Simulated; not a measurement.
# Be4B(001) (P4/nmm bulk, slab 7 Å thick): what a tunnelling microscope would see, part 2 of 2

Aim: relax Be4B(001) (P4/nmm bulk, slab 7 Å thick), then simulate its STM images at several biases.

DFT PBE, scalar-relativistic, plane waves, PAW. The steps go on from the part before.

**3. Densities by energy window**

The windows are in eV from the zero of bias; a denser mesh resolves them.

The input, input.yaml:

```yaml
crystal:
  lattice:
    - [3.369, 0.0, 0.0]
    - [0.0, 3.369, 0.0]
    - [0.0, 0.0, 27.049999856]
  atoms:
    - { symbol: Be, position: [0.0, 0.0, 0.3696857691] }
    - { symbol: Be, position: [0.5, 0.5, 0.3696857691] }
    - { symbol: B, position: [0.0, 0.5, 0.4137319761] }
    - { symbol: Be, position: [0.0, 0.0, 0.4489168173] }
    - { symbol: Be, position: [0.5, 0.5, 0.4489168173] }
    - { symbol: Be, position: [0.0, 0.5, 0.4994389707] }
    - { symbol: Be, position: [0.5, 0.0, 0.5048413274] }
    - { symbol: Be, position: [0.5, 0.5, 0.5554195559] }
    - { symbol: Be, position: [0.0, 0.0, 0.5554195559] }
    - { symbol: B, position: [0.5, 0.0, 0.5948102035] }
    - { symbol: Be, position: [0.0, 0.0, 0.6334795492] }
    - { symbol: Be, position: [0.5, 0.5, 0.6334795492] }
basis:
  ecutwfc: 420.0
  fft_grid_basis: typed
kpoints:
  mp_grid: { grid: [25, 25, 1] }
hamiltonian:
  xc: pbe
  pseudopotentials: { kind: paw }
scf:
  occupations: { method: gaussian, width: 0.1 }
output:
  forces: true
  eigenvalues: true
  band_densities:
    - { e_range: [-2.0, -1.0] }
    - { e_range: [-1.0, -0.5] }
    - { e_range: [-0.5, -0.25] }
    - { e_range: [-0.25, 0.0] }
    - { e_range: [0.0, 0.25] }
    - { e_range: [0.25, 0.5] }
    - { e_range: [0.5, 1.0] }
    - { e_range: [1.0, 1.5] }
  band_residual_tolerance: 1.0e-05
  write_potential: true
  elf: true
  write_density: true
  volumetric_format: npy
efield:
  axis: 3
  dipole_correction: true
  ramp_width: 0.04
checkpoint:
  read: start.run
  write: ck
  compress: false
  write_wavefunctions: false
  write_every: 100000
```

Run with:

```bash
> dft run input.yaml --threads 1 --pin off --max-ram 2211MiB --backend cpu --events-out ev --progress --plain --runs-dir out
```

What it wrote:

```text
Warning: RAYON_NUM_THREADS=1 ignored (pool sized by the plan → 1); use --threads N
Engine: dft, aarch64-unknown-linux-gnu
Pseudopotentials: kind: paw
Pseudopotential: Be, paw, valence charge 2, recommended cutoff 420 eV (normal), Be.paw
Pseudopotential: B, paw, valence charge 3, recommended cutoff 420 eV (normal), B.paw
Functional definition: PBE
  parameter kappa = 0.804
  parameter beta = 0.06672455060314922
  exchange = pbe_x(kappa = kappa, mu = beta*pi^2/3)
  correlation = pbe_c(beta = beta)
Crystal: 12 atoms, lattice volume = 307.022 Å³
Basis set: ecut = 420 eV, 6011 PW (Γ), exchange–correlation on 48×48×384 points (8 copies of the dense FFT grid, shifted against one another)
Bands: 25, of which v1, the nominal top of the filled ones, is band 13 counted from 1 (12 counted from 0)
Symmetry: 8 space group operations
Space group: P4mm (ITA 99), of the structure as read, at distance tolerance 6.7e-5 Å
k-points: 91 of 625
Non-local potential: Be, projectors of the file, l = 0: 2, l = 1: 2, l = 2: 1
Non-local potential: B, projectors of the file, l = 0: 2, l = 1: 2, l = 2: 1
PAW form: soft (Blöchl's): semilocal exchange-correlation on the pseudo side does not see the compensation charge
PAW one-centre angular grid: Be, 110 points (default); XC on 64 Gauss nodes
PAW one-centre angular grid: B, 110 points (default); XC on 64 Gauss nodes
Initial density: read from a saved state, or passed on in memory by an earlier SCF of this step, an earlier step, the calling program or the single point that the run made first
Initial wavefunctions: pseudopotential atomic-orbital guess
Functional: x = pbe(κ = 0.804, μ = 0.2195149727645171), c = pbe(β = 0.06672455060314922)
iter 1 solved again at ethr=8.11e-6 eV; its pass at ethr=3.10e-3 eV (dr2=2.11e-3 eV) is discarded
SCF iter   1: F=—  HF=-1236.159631 eV  |F-HF|=—  |Δ(HF+E_count)|=         —  Δρ=2.23e-4  dr2=1.89e-3  ethr=8.11e-6  p=0.003 e·Å  D=1.70e-3 V/Å  ΔV_dip=-0.05 eV  dr2_dipole=5.28e-4  V_vac-E_F(+/−)=4.89/4.93 eV  ⟨swp⟩=3.5  Hψ=28661  notcnv=0
efield: sawtooth ramp at fractional position 0.9800 (handed on by an earlier solve), width 0.0400; the density the first Hamiltonian is built on has a dipole p = 0.003 e·Å; the dipole correction subtracts the counter field D = 1.70e-3 V/Å, which shifts the + side's vacuum level by -0.05 eV against the − side's; the planar-averaged density in the ramp window peaks in size at 3.3e-8 e/Å³
preconditioner: auto → LDOS  [metal: Δε(μ)=0.007 eV  Ē_g=8.589 eV  σ=0.100 eV  W_gap=0.04  n_scr=14 (ndim 8)  ℏωp=10.8 eV  f_vac=0.569  D(μ)=1.99/eV (n_scr^D=8)  β→1.0]
SCF iter   2: F=—  HF=-1236.159477 eV  |F-HF|=—  |Δ(HF+E_count)|=   1.53e-4  Δρ=7.57e-5  dr2=5.07e-5  ethr=7.29e-6  p=0.002 e·Å  D=1.06e-3 V/Å  ΔV_dip=-0.03 eV  dr2_dipole=3.45e-6  V_vac-E_F(+/−)=4.91/4.94 eV  ⟨swp⟩=1.0  Hψ=2308  notcnv=0
SCF iter   3: F=—  HF=-1236.159229 eV  |F-HF|=—  |Δ(HF+E_count)|=   2.49e-4  Δρ=2.12e-5  dr2=6.10e-6  ethr=1.95e-7  p=0.002 e·Å  D=9.01e-4 V/Å  ΔV_dip=-0.02 eV  dr2_dipole=1.81e-7  V_vac-E_F(+/−)=4.91/4.93 eV  ⟨swp⟩=2.2  Hψ=3531  notcnv=0
SCF iter   4: F=—  HF=-1236.159228 eV  |F-HF|=—  |Δ(HF+E_count)|=   3.49e-7  Δρ=6.68e-6  dr2=5.37e-7  ethr=2.35e-8  p=0.002 e·Å  D=9.20e-4 V/Å  ΔV_dip=-0.02 eV  dr2_dipole=3.97e-8  V_vac-E_F(+/−)=4.91/4.93 eV  ⟨swp⟩=2.4  Hψ=3092  notcnv=0
SCF iter   5: F=-1236.159228 eV  HF=-1236.159228 eV  |F-HF|=2.82e-9  |Δ(HF+E_count)|=   7.48e-8  Δρ=1.20e-6  dr2=2.62e-8  ethr=3.85e-10  p=0.002 e·Å  D=9.19e-4 V/Å  ΔV_dip=-0.02 eV  dr2_dipole=1.18e-9  V_vac-E_F(+/−)=4.91/4.93 eV  ⟨swp⟩=27.6  Hψ=26212  notcnv=0
SCF 1 converged in 5 iterations: F = -1236.159228 eV  dr2 = 2.62e-8
WARN: The input density's exchange-correlation potential varies sharply where the density is thin. Do not read a vacuum level from v_tot or v_xc, or from such a field of the output density. On a cell that repeats whose density bears no net charge and no dipole along the vacuum's axis use v_es (v_loc + v_h of the components); under efield.dipole_correction with no amplitude use v_es + v_field, which holds any external_charges[].barrier, or the levels of the report's work_function block, which leave it out; under a non-zero efield.amplitude the vacuum is tilted and has no level; on a cell that repeats and bears such a dipole with no correction it is tilted too, and efield.dipole_correction with no amplitude gives each side of its ramp a level where efield: is served; in a cell that repeats whose density bears a net charge (total_charge, or a fill off its count) it is curved and has none; of a slab under crystal.periodic whose density bears no net charge use v_es, which has a level on each side, short of where the two are joined; of another it falls or rises all the way out and has none; of a slab beside external_charges read slab_vacuum_level instead, which it has where they leave it neutral. The grid or the basis barely resolves most such structure, and the values can differ between equally converged runs; as a rule a tighter scf.convergence.dr2_threshold does not remove it. Where the density itself ripples (under the LDA too) a higher basis.ecutwfc lessens it. The files hold the spikes' plane waves up to the density's cutoff. Files: v_tot and the like, and their columns of v_z.tsv (output.write_potential); v_xc and the like, and their columns of v_comp_z.tsv (output.write_potential_components); where files of the output density stand in their place, no point of their own thin density is over the threshold below, and this is of outcome.potential() and, of a run that writes arrays (npy), the arrays of these names. Measured: with its Gaussian average of σ = 0.25 Å subtracted twice, the exchange-correlation potential is over 0.1 eV at 18 of the grid points where the equally averaged density (valence and model cores) is under 1e-3 e/Å³, and 0.133 eV at the most among them, at an averaged density of 8.2e-9 e/Å³. See output.write_potential in the manual, Limitations
SCF converged after 5 iterations
Free energy (F): -1236.159228 eV
Harris-Foulkes:  -1236.159228 eV  (|F-HF|=2.82e-9)
Internal energy: -1236.149332 eV  (E = F + TS)
E sigma→0 (E₀):  -1236.154280 eV
Entropy (-TS):   -0.009897 eV (-0.825 meV/atom)
Fermi energy:    -0.872396 eV
Dipole field:    D = 0.000882 V/Å  (p = 0.001496 e·Å, saw-weighted, corrected)
Work function:   Φ+ = 4.9097 eV   Φ− = 4.9336 eV
Levels:          The Fermi level and band energies are counted from a zero that moves with the ramp; work functions are not
--- Per-component energies (eV) ---
  E_band       = -142.245625
  E_kinetic    = 289.904283
  E_local      = -11324.136851  (includes V_loc(G=0)·N_el)
  E_nonlocal   = 66.731118
  E_hartree    = 5559.180235
  E_xc         = -254.180852
  E_vxc        = -274.011344  (∫ρ·V_xc dr)
  E_paw        = -752.280359  (= ΣΔE_a)
  E_vpaw       = -19.098365  (= ΣTr[D̂ρ^β])
  E_aug_tail   = -0.000011  (compensation charges beyond the density's cutoff)
  E_efield     = 0.000001  (sawtooth field / dipole correction)
  E_vefield    = -0.001530  (∫n·V_field dr)
  E_ewald      = 5178.633104
  E_smearing   = -0.009897  (= −TS)
  E_closure    = -0.000000  (closes the sum)
  Σ components = -1236.159228   (vs F -1236.159228, Δ=0.00e0)
--- Forces (eV/Å), atoms counted from 1 ---
  atom   1  Be    -0.00000000     0.00000000     0.39903431
  atom   2  Be     0.00000000     0.00000000     0.39903431
  atom   3  B      0.00000000     0.00000000    -1.06483628
  atom   4  Be    -0.00000000     0.00000000     0.12537532
  atom   5  Be    -0.00000000     0.00000000     0.12537532
  atom   6  Be    -0.00000000     0.00000000    -0.00389196
  atom   7  Be    -0.00000000     0.00000000     0.01367255
  atom   8  Be     0.00000000     0.00000000    -0.00379934
  atom   9  Be     0.00000000     0.00000000    -0.00379934
  atom  10  B      0.00000000     0.00000000    -0.02073336
  atom  11  Be     0.00000000     0.00000000     0.01726998
  atom  12  Be     0.00000000     0.00000000     0.01726998
  max |Σ_I F_I| component: 2.85e-5 eV/Å
--- Band table (eV; the first three rows and the last of 91) ---
  k-point 0: bands = ["-12.2162", "-11.6222", "-9.4307", "-6.9321", "-4.5809", "-4.0983", "-4.0983", "-3.3048", "-3.3048", "-2.8660", "-0.6911", "-0.6911", "-0.2816", "1.0143", "1.8934", "1.9919", "2.1424", "2.1424", "2.1789", "2.2591", "2.4436", "3.7302", "3.8472", "4.4150", "4.5775"]
  k-point 1: bands = ["-12.2015", "-11.6080", "-9.4157", "-6.9197", "-4.5736", "-4.1983", "-4.0812", "-3.4077", "-3.2903", "-2.8480", "-0.8701", "-0.6745", "-0.3027", "1.0624", "1.9763", "2.0013", "2.1348", "2.1617", "2.2466", "2.3087", "2.5138", "3.7618", "3.8497", "4.4435", "4.5498"]
  k-point 2: bands = ["-12.1575", "-11.5655", "-9.3708", "-6.8825", "-4.5618", "-4.4682", "-4.0300", "-3.6811", "-3.2471", "-2.7952", "-1.3007", "-0.6251", "-0.3821", "1.1292", "1.8270", "2.1676", "2.1894", "2.2195", "2.3977", "2.5609", "2.7894", "3.8447", "3.8838", "4.5113", "4.5361"]
  k-point 90: bands = ["-9.2569", "-9.1340", "-6.7548", "-6.7167", "-5.9149", "-5.7892", "-5.5637", "-5.4450", "-5.0403", "-4.9948", "-4.8084", "-4.7474", "-2.0460", "-1.9932", "1.1466", "1.1798", "1.6260", "1.7611", "2.1761", "2.4457", "2.7266", "2.7374", "5.2192", "5.4164", "7.1153"]
--- Band densities, each state counted as filled ---
  window                                       electrons  max residual (eV)  cut levels
  e_range: [-2, -1]                             2.691200             3.5e-9           0
  e_range: [-1, -0.5]                           2.368000             3.4e-9           0
  e_range: [-0.5, -0.25]                        0.486400             3.2e-9           0
  e_range: [-0.25, 0]                           0.473600             6.4e-9           0
  e_range: [0, 0.25]                            0.416000             3.3e-6           0
  e_range: [0.25, 0.5]                          0.345600             2.8e-6           0
  e_range: [0.5, 1]                             0.310400             3.3e-6           0
  e_range: [1, 1.5]                             0.844800             3.5e-6           0
```

Wall time 3.1 min (1 thread of Arm Neoverse N1, shared host); peak memory 0.83 GiB.

This gives work function 4.91 eV (top face), 4.93 eV (bottom face).

band_densities.tsv:

```
# window	n_electrons	max_residual_ev	n_cut_levels
# fermi_ev = -0.872396
# range_zeros_ev = -0.872396
# range_zeros_ev: from where a range's energies are measured, in spin up and in spin down where the run solves two channels
e_range_-2_-1	2.691200	3.523e-9	0
e_range_-1_-0.5	2.368000	3.397e-9	0
e_range_-0.5_-0.25	0.486400	3.166e-9	0
e_range_-0.25_0	0.473600	6.405e-9	0
e_range_0_0.25	0.416000	3.321e-6	0
e_range_0.25_0.5	0.345600	2.806e-6	0
e_range_0.5_1	0.310400	3.268e-6	0
e_range_1_1.5	0.844800	3.466e-6	0
```

**4. Simulated images**

Images follow the Tersoff–Hamann model: the current is the local density of the sample's states between the Fermi level and the bias, at the tip's centre.

Images at several biases, each described by its contrast.

```tsv
bias	height (Å)	bright/dark	brightest over
−2.00 V	2.5	2.2	hollow sites
−1.00 V	2.5	2.7	hollow sites
−0.50 V	2.5	2.9	hollow sites
−0.25 V	2.5	2.2	hollow sites
+0.25 V	2.5	1.7	hollow sites
+0.50 V	2.5	1.5	hollow sites
+1.00 V	2.5	1.5	hollow sites
+1.50 V	2.5	1.2	top Be atoms
```

The slab has states at the Fermi level, though not all of them need reach the top face. Its work function (top face) is 4.91 eV.

Constant-current image at a set point of 1.6 × 10⁻⁶ e/Å³, bias −0.25 V (filled states), over one surface cell. Columns run along a, rows up along b; exposed atoms at Be (0.00, 0.00), Be (0.50, 0.50), B (0.50, 0.00).

Ten even steps from ' ' (0.00 pm) to '@' (10.68 pm):
```
++++++==--::..      ..::--==++++
****++==--::....  ....::--==++**
##****++==--::::..::::--==++****
######**++==----::----==++**####
%%%%%%##**++==========++**##%%%%
@@@@%%%%##**++++==++++**##%%%%@@
@@@@@@%%##****++++++****##%%@@@@
@@@@@@%%####**++++++**####%%@@@@
@@@@@@%%##****++++++****##%%@@@@
@@@@%%%%##**++++==++++**##%%%%@@
%%%%%%##**++==========++**##%%%%
######**++==----::----==++**####
##****++==--::::..::::--==++****
****++==--::....  ....::--==++**
++++++==--::..      ..::--==++++
++++====::..          ..::====++
```

The brightest spots lie over hollow sites; the darkest points are over the B atoms about 1.0 Å below the slab's top atoms. The corrugation is 11 pm at a mean tip height of 4.5 Å.

Constant-current image at a set point of 1.7 × 10⁻⁵ e/Å³, bias +0.25 V (empty states), over one surface cell. Columns run along a, rows up along b; exposed atoms at Be (0.00, 0.00), Be (0.50, 0.50), B (0.50, 0.00).

Ten even steps from ' ' (0.00 pm) to '@' (13.13 pm):
```
****++==--::..      ..::--==++**
******++==--::......::--==++****
####**++==----::::::----==++**##
%%%%##**++====------====++**##%%
%%%%%%##**++++======++++**##%%%%
@@@@%%%%##****++++++****##%%%%@@
@@@@@@%%%%##**********##%%%%@@@@
@@@@@@%%%%##**********##%%%%@@@@
@@@@@@%%%%##**********##%%%%@@@@
@@@@%%%%##****++++++****##%%%%@@
%%%%%%##**++++======++++**##%%%%
%%%%##**++====------====++**##%%
####**++==----::::::----==++**##
******++==--::......::--==++****
****++==--::..      ..::--==++**
****++==--::..      ..::--==++**
```

The brightest spots lie over hollow sites; the darkest points are over the B atoms about 1.0 Å below the slab's top atoms. The corrugation is 13 pm at a mean tip height of 3.5 Å.

**5. More from the same densities**

Decay of the current with height.

Near 4 Å the plane average falls as exp(−2.38 z/Å), a factor of 11 per ångström, which gives an apparent barrier of 5.4 eV (0.952 eV Å² times the slope squared). The vacuum level lies 4.91 eV above zero bias.

Shares of each window's states by atomic plane (%), top plane first:

```
  window (eV)  states  1 Be2  2 B  3 Be2  4 Be2  5 Be2  6 B  7 Be2
     -2 to -1    2.69     17   10     11     13     12   11     25
   -1 to -0.5    2.37     31    7      9     10      8    7     28
-0.5 to -0.25    0.49     31    9      9     12      8    8     23
  -0.25 to +0    0.47     21    8     12     19     12    9     18
  +0 to +0.25    0.42     20    9     11     22     10    9     19
+0.25 to +0.5    0.35     19    8     12     19     13    9     19
   +0.5 to +1    0.31     15    9     15     22     16    9     14
   +1 to +1.5    0.84     18    9     12     21     12    9     19
```

**6. Summary of results**

The summary covers parts 1 to 2.

| quantity | value |
| --- | --- |
| work function, top face | 4.91 eV |
| gap of the slab on its mesh | none (metal) |
| corrugation at −0.25 V, tip 4.5 Å up | 11 pm |
| corrugation at +0.25 V, tip 3.5 Å up | 13 pm |

In words: At −0.25 V the brightest spots lie over hollow sites; the darkest points are over the B atoms about 1.0 Å below the slab's top atoms. At +0.25 V the brightest spots lie over hollow sites; the darkest points are over the B atoms about 1.0 Å below the slab's top atoms. A real tip's own states and forces would change the contrast.
